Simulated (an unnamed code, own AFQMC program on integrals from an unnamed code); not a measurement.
# WGe (singlet): quantum Monte Carlo beside coupled cluster, def2-TZVP

How near does AFQMC come to the top of the ladder for WGe (singlet)?

The runs use the unnamed code, Gaussian basis, and an in-house AFQMC program on its integrals; all values are calculated; def2-TZVP, frozen cores.

Plan: CCSD(T) on RHF; PBE (unrestricted); CCSDT(Q) on RHF; r2SCAN (unrestricted); PBE0 (unrestricted); B3LYP (unrestricted); wB97M-V (unrestricted); B2PLYP (unrestricted); Phaseless AFQMC, CISD trial on RHF; Phaseless AFQMC, single-determinant trial on RHF; Free-projection AFQMC, CISD trial on RHF; UHF; CCSD(T) on UHF; CCSDT(Q) on UHF; Phaseless AFQMC, CISD trial on UHF; Phaseless AFQMC, single-determinant trial on UHF; Free-projection AFQMC, CISD trial on UHF.

1 further run of the same task is left out (it didn't finish).

### 1 What is computed

The geometry is a PBE0/def2-TZVP stationary point (not a proven minimum). No spin-orbit coupling is included. Elements past krypton take def2 core potentials. The filled d shell of Ge may be among the frozen orbitals whatever the setting's name suggests; the logs give the count.

2 atoms, charge 0, spin multiplicity 1.

Atoms are counted from 1 here; the program's logs count them from 0.

Bond lengths: W1–Ge2 2.245 Å.

### 2 CCSD(T) on RHF

Input file in.yaml:

```yaml
crystal:
  periodic: [false, false, false]
  atoms:
    - {symbol: W, position_ang: [0.000000, 0.000000, 0.000000]}
    - {symbol: Ge, position_ang: [0.000000, 0.000000, 2.245375]}
basis:
  gaussian: {orbitals: def2-TZVP}
magnetization: {spin_polarized: false}
correlation: {method: ccsd_t, electrons: outside_noble_gas, hamiltonian_folder: ham}
```

Command:

```console
$ dft run in.yaml --threads 1 --pin off --events-out ev --progress --plain --max-ram 24576MiB --backend cuda --devices 0, --max-vram 18GiB
```

Output, cut to the lines that bear on the results:

```text
Functional definition: HF
  name "HF"
  cite "Fock, Z. Phys. 61, 126 (1930) doi:10.1007/BF01340294"
  parent pbe
[...]
695 factors; integrals over basis functions are off by at most 8.2e-4 eV
[...]
mean field -58274.33935149 eV, -2141.5424714012 hartree, gradient 9.2e-6 eV, S^2 0.000000; 18 other end points of the search recorded, 0 dependent functions left out; unrestricted orbitals would lower it
[...]
determinant -58274.33935149 eV, -2141.5424714012 hartree, with singles and doubles -58282.34196308 eV, -2141.8365619530 hartree
determinant -58274.32298256 eV, -2141.5418698543 hartree, with singles and doubles -58282.38545297 eV, -2141.8381601769 hartree
determinant -58274.04580662 eV, -2141.5316838265 hartree, with singles and doubles -58281.77377928 eV, -2141.8156815833 hartree
determinant -58273.41358253 eV, -2141.5084500195 hartree, with singles and doubles -58280.42876536 eV, -2141.7662532336 hartree
determinant -58273.32038774 eV, -2141.5050251741 hartree, with singles and doubles -58280.40512264 eV, -2141.7653843796 hartree
determinant -58274.33935149 eV, -2141.5424714012 hartree, with singles and doubles -58282.33471981 eV, -2141.8362957677 hartree
determinant -58274.32298256 eV, -2141.5418698543 hartree, with singles and doubles -58282.35620315 eV, -2141.8370852659 hartree
[...]
unrestricted determinant -58276.42822028 eV, -2141.6192359135 hartree, S^2 2.6956
18 core orbitals not correlated: weight in the atoms' cores, before any rotation towards them, 0.999 or more for the frozen orbitals, at most 0.001 for the correlated occupied ones
reference -58274.32298256 eV, -2141.5418698543 hartree; 5, 5 occupied and 65, 65 virtual orbitals, 695 factors
second order -8.19764995 eV of doubles, -0.00000000 eV of singles
cycle   1  -8.03321543 eV  change    5.2e-6 eV  update   4.4e-6
perturbative correction -0.87150229 eV, -0.0320271186 hartree
WARN: the results are in doubt because among natural orbitals full CI differs from the method by -0.105 eV
Total energy: -58283.22770028 eV, -2141.8691121947 hartree
In doubt: among natural orbitals full CI differs from the method by -0.105 eV
```

Wall time 58 s (1 × NVIDIA H100 80GB HBM3 with 1 thread of AMD EPYC 7R13 (Zen 3), shared host); peak host memory 0.88 GiB.

From the report: correlation -8.9047 eV; T1 0.044; largest double amplitude 0.16. The program marks this result as in doubt; its last lines say why.

This run also writes the integrals to the folder ham.

### 3 PBE (unrestricted)

Input file in.yaml:

```yaml
crystal:
  periodic: [false, false, false]
  atoms:
    - {symbol: W, position_ang: [0.000000, 0.000000, 0.000000]}
    - {symbol: Ge, position_ang: [0.000000, 0.000000, 2.245375]}
basis:
  gaussian: {orbitals: def2-TZVP}
magnetization: {spin_polarized: true, initial_magnetization: 0}
hamiltonian: {xc: {name: PBE}}
output: {orbitals: {seedname: orbitals}}
```

Command:

```console
$ dft run in.yaml --threads 1 --pin off --events-out ev --progress --plain --max-ram 8192MiB --backend cpu
```

Output, cut to the lines that bear on the results:

```text
Functional definition: PBE
  name "PBE"
  cite "Perdew, Burke & Ernzerhof, Phys. Rev. Lett. 77, 3865 (1996) doi:10.1103/PhysRevLett.77.3865"
  parent pbe
[...]
682 factors; their error is unknown
[...]
mean field -58331.98353855 eV, -2143.6608562031 hartree, gradient 9.8e-6 eV, S^2 1.221115; 17 other end points of the search recorded, 0 dependent functions left out
reference -58331.98356618 eV, -2143.6608572186 hartree; 23, 23 occupied and 65, 65 virtual orbitals, 682 factors
Total energy: -58331.98356618 eV, -2143.6608572186 hartree
```

It took 59 s on 1 thread of AMD EPYC 7R13 (Zen 3), shared host; peak memory 0.73 GiB.

From the report: ⟨S²⟩ of the determinant 1.221 (pure singlet: 0.00). The determinant is far from a pure spin state, so its energy mixes those of several spin states (harmless only where they are near-degenerate, as at dissociation).

### 4 CCSDT(Q) on RHF

Input file in.yaml:

```yaml
crystal:
  periodic: [false, false, false]
  atoms:
    - {symbol: W, position_ang: [0.000000, 0.000000, 0.000000]}
    - {symbol: Ge, position_ang: [0.000000, 0.000000, 2.245375]}
basis:
  gaussian: {orbitals: def2-TZVP}
magnetization: {spin_polarized: false}
correlation: {method: ccsdt_q, electrons: outside_noble_gas}
```

Command:

```console
$ dft run in.yaml --threads 1 --pin off --events-out ev --progress --plain --max-ram 24576MiB --backend cuda --devices 0, --max-vram 18GiB
```

Output, cut to the lines that bear on the results:

```text
Functional definition: HF
  name "HF"
  cite "Fock, Z. Phys. 61, 126 (1930) doi:10.1007/BF01340294"
  parent pbe
[...]
1138 factors; integrals over basis functions are off by at most 1.5e-7 eV
[...]
mean field -58274.33939523 eV, -2141.5424730086 hartree, gradient 9.7e-6 eV, S^2 0.000000; 17 other end points of the search recorded, 0 dependent functions left out; unrestricted orbitals would lower it
[...]
determinant -58274.33939523 eV, -2141.5424730086 hartree, with singles and doubles -58282.34193017 eV, -2141.8365607436 hartree
determinant -58274.32302746 eV, -2141.5418715045 hartree, with singles and doubles -58282.38550099 eV, -2141.8381619418 hartree
determinant -58274.04583948 eV, -2141.5316850339 hartree, with singles and doubles -58281.77382107 eV, -2141.8156831190 hartree
[...]
determinant -58273.32042305 eV, -2141.5050264717 hartree, with singles and doubles -58280.40533044 eV, -2141.7653920161 hartree
determinant -58274.33939523 eV, -2141.5424730086 hartree, with singles and doubles -58282.33476476 eV, -2141.8362974196 hartree
determinant -58274.32302746 eV, -2141.5418715045 hartree, with singles and doubles -58282.35624580 eV, -2141.8370868334 hartree
[...]
unrestricted determinant -58276.42826092 eV, -2141.6192374071 hartree, S^2 2.6956
18 core orbitals not correlated: weight in the atoms' cores, before any rotation towards them, 0.999 or more for the frozen orbitals, at most 0.001 for the correlated occupied ones
reference -58274.32302746 eV, -2141.5418715045 hartree; 5, 5 occupied and 65, 65 virtual orbitals, 1138 factors
second order -8.19766359 eV of doubles, -0.00000000 eV of singles
cycle   1  -7.14241347 eV  change     1.1e0 eV  update   2.3e-1
[...]
cycle  29  -8.95584246 eV  change    4.5e-7 eV  update   6.5e-7
perturbative correction -0.22466595 eV, -0.0082563213 hartree
Total energy: -58283.50353587 eV, -2141.8792489656 hartree
```

Wall time 59 s (1 × NVIDIA H100 80GB HBM3 with 1 thread of AMD EPYC 7R13 (Zen 3), shared host); peak host memory 0.98 GiB.

From the report: correlation -9.1805 eV; T1 0.048; largest double amplitude 0.29.

### 5 r2SCAN (unrestricted)

in.yaml, as its differences from that of step 4:

```diff
@@ -7,3 +7,3 @@
   gaussian: {orbitals: def2-TZVP}
-magnetization: {spin_polarized: false}
-correlation: {method: ccsdt_q, electrons: outside_noble_gas}
+magnetization: {spin_polarized: true, initial_magnetization: 0}
+hamiltonian: {xc: {name: r2SCAN}}
```

Command:

```console
$ dft run in.yaml --threads 1 --pin off --events-out ev --progress --plain --max-ram 8192MiB --backend cpu
```

Output, cut to the lines that bear on the results:

```text
Functional definition: r2SCAN
  name "r2SCAN"
  cite "Furness, Kaplan, Ning, Perdew & Sun, J. Phys. Chem. Lett. 11, 8208 (2020) doi:10.1021/acs.jpclett.0c02405"
  cite "Furness, Kaplan, Ning, Perdew & Sun, J. Phys. Chem. Lett. 11, 9248 (2020) doi:10.1021/acs.jpclett.0c03077"
  parent r2scan
[...]
682 factors; their error is unknown
[...]
mean field -58339.86190229 eV, -2143.9503807303 hartree, gradient 3.1e-6 eV, S^2 1.429243; 11 other end points of the search recorded, 0 dependent functions left out
reference -58339.86191576 eV, -2143.9503812256 hartree; 23, 23 occupied and 65, 65 virtual orbitals, 682 factors
Total energy: -58339.86191576 eV, -2143.9503812256 hartree
```

Wall time 2.2 min (1 thread of AMD EPYC 7R13 (Zen 3), shared host); peak memory 0.73 GiB.

From the report: ⟨S²⟩ of the determinant 1.429 (pure singlet: 0.00). The determinant is far from a pure spin state, so its energy mixes those of several spin states (harmless only where they are near-degenerate, as at dissociation).

### 6 PBE0 (unrestricted)

in.yaml, as its differences from that of step 5:

```diff
@@ -8,2 +8,3 @@
 magnetization: {spin_polarized: true, initial_magnetization: 0}
-hamiltonian: {xc: {name: r2SCAN}}
+hamiltonian: {xc: {name: PBE0}}
+output: {orbitals: {seedname: orbitals}}
```

Same command.

Output, cut to the lines that bear on the results:

```text
Functional definition: PBE0
  name "PBE0"
  cite "Adamo & Barone, J. Chem. Phys. 110, 6158 (1999) doi:10.1063/1.478522"
  cite "Perdew, Burke & Ernzerhof, Phys. Rev. Lett. 77, 3865 (1996) doi:10.1103/PhysRevLett.77.3865"
  parent pbe
[...]
695 factors; integrals over basis functions are off by at most 8.2e-4 eV
[...]
mean field -58331.66312777 eV, -2143.6490813242 hartree, gradient 6.0e-6 eV, S^2 1.203763; 10 other end points of the search recorded, 0 dependent functions left out
reference -58331.66314842 eV, -2143.6490820830 hartree; 23, 23 occupied and 65, 65 virtual orbitals, 695 factors
Total energy: -58331.66314842 eV, -2143.6490820830 hartree
```

It took 39 s on 1 thread of AMD EPYC 7R13 (Zen 3), shared host; peak memory 1.5 GiB.

From the report: ⟨S²⟩ of the determinant 1.204 (pure singlet: 0.00). The determinant is far from a pure spin state, so its energy mixes those of several spin states (harmless only where they are near-degenerate, as at dissociation).

### 7 B3LYP (unrestricted)

in.yaml, as its differences from that of step 6:

```diff
@@ -8,3 +8,2 @@
 magnetization: {spin_polarized: true, initial_magnetization: 0}
-hamiltonian: {xc: {name: PBE0}}
-output: {orbitals: {seedname: orbitals}}
+hamiltonian: {xc: {name: B3LYP}}
```

The command is unchanged.

Output, cut to the lines that bear on the results:

```text
Functional definition: B3LYP
  name "B3LYP"
  cite "Stephens, Devlin, Chabalowski & Frisch, J. Phys. Chem. 98, 11623 (1994) doi:10.1021/j100096a001"
  cite "Becke, Phys. Rev. A 38, 3098 (1988) doi:10.1103/PhysRevA.38.3098"
  cite "Lee, Yang & Parr, Phys. Rev. B 37, 785 (1988) doi:10.1103/PhysRevB.37.785"
  cite "Vosko, Wilk & Nusair, Can. J. Phys. 58, 1200 (1980) doi:10.1139/p80-159"
[...]
695 factors; integrals over basis functions are off by at most 8.2e-4 eV
[...]
mean field -58341.16879990 eV, -2143.9984083317 hartree, gradient 4.5e-6 eV, S^2 1.084093; 14 other end points of the search recorded, 0 dependent functions left out
reference -58341.16897443 eV, -2143.9984147456 hartree; 23, 23 occupied and 65, 65 virtual orbitals, 695 factors
Total energy: -58341.16897443 eV, -2143.9984147456 hartree
```

Wall time 59 s (1 thread of AMD EPYC 7R13 (Zen 3), shared host); peak memory 1.5 GiB.

From the report: ⟨S²⟩ of the determinant 1.084 (pure singlet: 0.00). The determinant is far from a pure spin state, so its energy mixes those of several spin states (harmless only where they are near-degenerate, as at dissociation).

### 8 wB97M-V (unrestricted)

in.yaml, as its differences from that of step 7:

```diff
@@ -8,2 +8,3 @@
 magnetization: {spin_polarized: true, initial_magnetization: 0}
-hamiltonian: {xc: {name: B3LYP}}
+hamiltonian: {xc: {name: wB97M-V}}
+output: {orbitals: {seedname: orbitals}}
```

The command is unchanged.

Output, cut to the lines that bear on the results:

```text
Functional definition: wB97M-V
  name "wB97M-V"
  cite "Mardirossian & Head-Gordon, J. Chem. Phys. 144, 214110 (2016) doi:10.1063/1.4952647"
  cite "Becke, J. Chem. Phys. 107, 8554 (1997) doi:10.1063/1.475007"
  cite "Vydrov & Van Voorhis, J. Chem. Phys. 133, 244103 (2010) doi:10.1063/1.3521275"
  # Of w^i u^j: cxij and so on, Table III.
[...]
  gx(w, u) = 1 - cx + cx01*u + cx10*w
  gss(w, u) = css00 + css04*u^4 + css10*w + css20*w^2 + css43*w^4*u^3
  gos(w, u) = cos00 + cos10*w + (cos20 + cos21*u)*w^2 + (cos60 + cos61*u)*w^6
[...]
      + integral(e_c_pw_mod_opposite_spin*gos(b97_w_opposite, b97_u_opposite)) + vv10(b, c)
695 factors; integrals over basis functions are off by at most 8.2e-4 eV
136 factors; integrals over basis functions are off by at most 8.0e-5 eV
[...]
mean field -58333.15065966 eV, -2143.7037471128 hartree, gradient 7.3e-6 eV, S^2 0.956894; 7 other end points of the search recorded, 0 dependent functions left out
reference -58333.15069282 eV, -2143.7037483315 hartree; 23, 23 occupied and 65, 65 virtual orbitals, 695 factors
Total energy: -58333.15069282 eV, -2143.7037483315 hartree
```

Run time: 85 s. Hardware: 1 thread of AMD EPYC 7R13 (Zen 3), shared host; peak memory 1.5 GiB.

From the report: ⟨S²⟩ of the determinant 0.957 (pure singlet: 0.00). The determinant is far from a pure spin state, so its energy mixes those of several spin states (harmless only where they are near-degenerate, as at dissociation).

### 9 B2PLYP (unrestricted)

in.yaml, as its differences from that of step 8:

```diff
@@ -8,3 +8,3 @@
 magnetization: {spin_polarized: true, initial_magnetization: 0}
-hamiltonian: {xc: {name: wB97M-V}}
-output: {orbitals: {seedname: orbitals}}
+hamiltonian: {xc: {name: B2PLYP}}
+correlation: {electrons: outside_noble_gas}
```

The command is unchanged.

Output, cut to the lines that bear on the results:

```text
Functional definition: B2PLYP
  name "B2PLYP"
  cite "Grimme, J. Chem. Phys. 124, 034108 (2006) doi:10.1063/1.2148954"
  cite "Becke, Phys. Rev. A 38, 3098 (1988) doi:10.1103/PhysRevA.38.3098"
  cite "Lee, Yang & Parr, Phys. Rev. B 37, 785 (1988) doi:10.1103/PhysRevB.37.785"
[...]
695 factors; integrals over basis functions are off by at most 8.2e-4 eV
[...]
mean field -58319.98424457 eV, -2143.2198902830 hartree, gradient 3.9e-6 eV, S^2 1.537551; 20 other end points of the search recorded, 0 dependent functions left out
18 core orbitals not correlated: weight in the atoms' cores, before any rotation towards them, 0.999 or more for the frozen orbitals, at most 0.001 for the correlated occupied ones
reference -58319.98435611 eV, -2143.2198943820 hartree; 5, 5 occupied and 65, 65 virtual orbitals, 695 factors
second order -9.20015564 eV of doubles, -0.00000000 eV of singles
Total energy: -58322.46839814 eV, -2143.3111812426 hartree
```

Wall time 2.4 min (1 thread of AMD EPYC 7R13 (Zen 3), shared host); peak memory 1.5 GiB.

From the report: ⟨S²⟩ of the determinant 1.538 (pure singlet: 0.00). The determinant is far from a pure spin state, so its energy mixes those of several spin states (harmless only where they are near-degenerate, as at dissociation).

### 10 Phaseless AFQMC, CISD trial on RHF

It reads the integrals that the CCSD(T) run on this determinant wrote.

Command:

```console
$ afqmc ham --method phaseless --trial cisd --walkers 3400 --populations 20 --least-time 60 --time-step 0.005 --steps-per-block 50 --equilibration-blocks 40 --max-blocks 4000 --target-error 0.00019 --factor-cut 1e-05 --seed 177 --release-times 0.24,0.5,1,1.5 --release-step 0.02 --release-every 3 --taylor-order 6
```

Output:

```text
orbitals 70  electrons 5 5  factors 580 of 695
reference energy -2141.54186985 Eh
CCSD correlation -0.29521532 Eh in 16 cycles, weight of the determinant in the CISD state 0.7221
energy of the start -2141.837071 Eh
 block  time / (1/Eh)  mean weight  energy / Eh
     1     0.250  1.0000  -2141.830908
     2     0.500  0.9998  -2141.833349
     3     0.750  1.0000  -2141.837118
     4     1.000  0.9997  -2141.840115
     5     1.250  0.9998  -2141.843693
     6     1.500  1.0000  -2141.846586
     7     1.750  0.9999  -2141.849362
     8     2.000  0.9999  -2141.852011
     9     2.250  0.9998  -2141.855177
    10     2.500  1.0000  -2141.855221
    13     3.250  0.9999  -2141.857383
    25     6.250  1.0000  -2141.864538
    37     9.250  0.9999  -2141.868508
    49    12.250  1.0000  -2141.862035
    61    15.250  0.9999  -2141.864450
    73    18.250  1.0001  -2141.868535
    85    21.250  0.9997  -2141.866959
    97    24.250  1.0000  -2141.866950
   109    27.250  1.0000  -2141.865337
   121    30.250  0.9999  -2141.865203
   133    33.250  1.0006  -2141.862445
   145    36.250  0.9994  -2141.865817
   157    39.250  1.0005  -2141.861630
   169    42.250  1.0000  -2141.862713
   181    45.250  1.0002  -2141.863971
   193    48.250  1.0001  -2141.867203
   205    51.250  0.9999  -2141.861526
   217    54.250  0.9999  -2141.863916
   229    57.250  1.0002  -2141.867856
   241    60.250  0.9992  -2141.865422
   253    63.250  1.0003  -2141.864183
   265    66.250  0.9996  -2141.867226
   277    69.250  1.0001  -2141.862693
   289    72.250  1.0001  -2141.863455
   301    75.250  0.9998  -2141.864384
   313    78.250  0.9998  -2141.866313
   325    81.250  1.0005  -2141.867794
   337    84.250  1.0001  -2141.864061
   349    87.250  1.0002  -2141.862229
   361    90.250  0.9997  -2141.863490
   373    93.250  0.9999  -2141.862277
   385    96.250  1.0002  -2141.865122
   397    99.250  1.0000  -2141.868074
   409   102.250  1.0004  -2141.866027
   421   105.250  0.9998  -2141.861794
   433   108.250  0.9999  -2141.862489
   445   111.250  1.0002  -2141.861771
   457   114.250  1.0003  -2141.865035
   469   117.250  0.9998  -2141.861221
   481   120.250  0.9997  -2141.862122
   493   123.250  0.9999  -2141.864327
   505   126.250  1.0001  -2141.865696
error from the spread of 20 populations
released: time / (1/Eh)  energy / Eh  error  mean overlap
  0.24  -2141.866577  0.000252  1.0000
  0.50  -2141.868155  0.000288  0.9992
  1.00  -2141.870238  0.000161  0.9994
  1.50  -2141.871538  0.000223  1.0020
energy -2141.864499 +/- 0.000216 Eh
```

Energy -58283.1022 ± 0.0059 eV. Caveats: constraint bias not in the error; large difference.

### 11 Phaseless AFQMC, single-determinant trial on RHF

It reads the integrals that the CCSD(T) run on this determinant wrote.

Command:

```console
$ afqmc ham --method phaseless --trial hf --walkers 3400 --populations 20 --least-time 40 --time-step 0.005 --steps-per-block 20 --equilibration-blocks 160 --max-blocks 4000 --target-error 0.0009500000000000001 --factor-cut 1e-05 --seed 5655 --taylor-order 6
```

Output:

```text
orbitals 70  electrons 5 5  factors 580 of 695
reference energy -2141.54186985 Eh
CCSD correlation -0.29521532 Eh in 16 cycles, weight of the determinant in the CISD state 0.7221
energy of the start -2141.541870 Eh
 block  time / (1/Eh)  mean weight  energy / Eh
     1     0.100  1.0008  -2141.587619
     2     0.200  1.0013  -2141.624223
     3     0.300  1.0011  -2141.654678
     4     0.400  1.0017  -2141.679253
     5     0.500  1.0014  -2141.697692
     6     0.600  1.0011  -2141.714979
     7     0.700  1.0011  -2141.730586
     8     0.800  1.0007  -2141.743451
     9     0.900  1.0010  -2141.752175
    10     1.000  1.0008  -2141.764237
    21     2.100  1.0002  -2141.822310
    41     4.100  0.9998  -2141.839556
    61     6.100  1.0003  -2141.855441
    81     8.100  1.0000  -2141.871898
   101    10.100  0.9998  -2141.850759
   121    12.100  1.0002  -2141.858720
   141    14.100  0.9993  -2141.854348
   161    16.100  0.9997  -2141.865176
   181    18.100  0.9997  -2141.861529
   201    20.100  0.9997  -2141.848531
   221    22.100  1.0002  -2141.854683
   241    24.100  1.0000  -2141.851062
   261    26.100  1.0003  -2141.849101
   281    28.100  0.9998  -2141.852474
   301    30.100  1.0002  -2141.863986
   321    32.100  0.9998  -2141.861737
   341    34.100  1.0004  -2141.865168
   361    36.100  0.9996  -2141.840120
   381    38.100  0.9994  -2141.845288
   401    40.100  0.9999  -2141.859826
   421    42.100  1.0007  -2141.849453
   441    44.100  0.9998  -2141.859050
   461    46.100  0.9994  -2141.842574
   481    48.100  0.9999  -2141.855600
   501    50.100  1.0001  -2141.850505
   521    52.100  1.0000  -2141.849479
   541    54.100  0.9992  -2141.851912
   561    56.100  1.0001  -2141.848842
   581    58.100  1.0002  -2141.844550
   601    60.100  1.0001  -2141.863635
   621    62.100  1.0002  -2141.864219
   641    64.100  1.0000  -2141.860814
   661    66.100  0.9992  -2141.844746
   681    68.100  1.0000  -2141.847957
   701    70.100  0.9997  -2141.853895
   721    72.100  0.9996  -2141.864731
   741    74.100  1.0007  -2141.860347
   761    76.100  1.0003  -2141.848742
   781    78.100  1.0002  -2141.845488
   801    80.100  1.0000  -2141.858119
error from the spread of 20 populations
energy -2141.854026 +/- 0.000944 Eh
```

Energy -58282.8172 ± 0.0257 eV. Caveats: constraint bias not in the error; large difference.

[end of part 1 of 2]
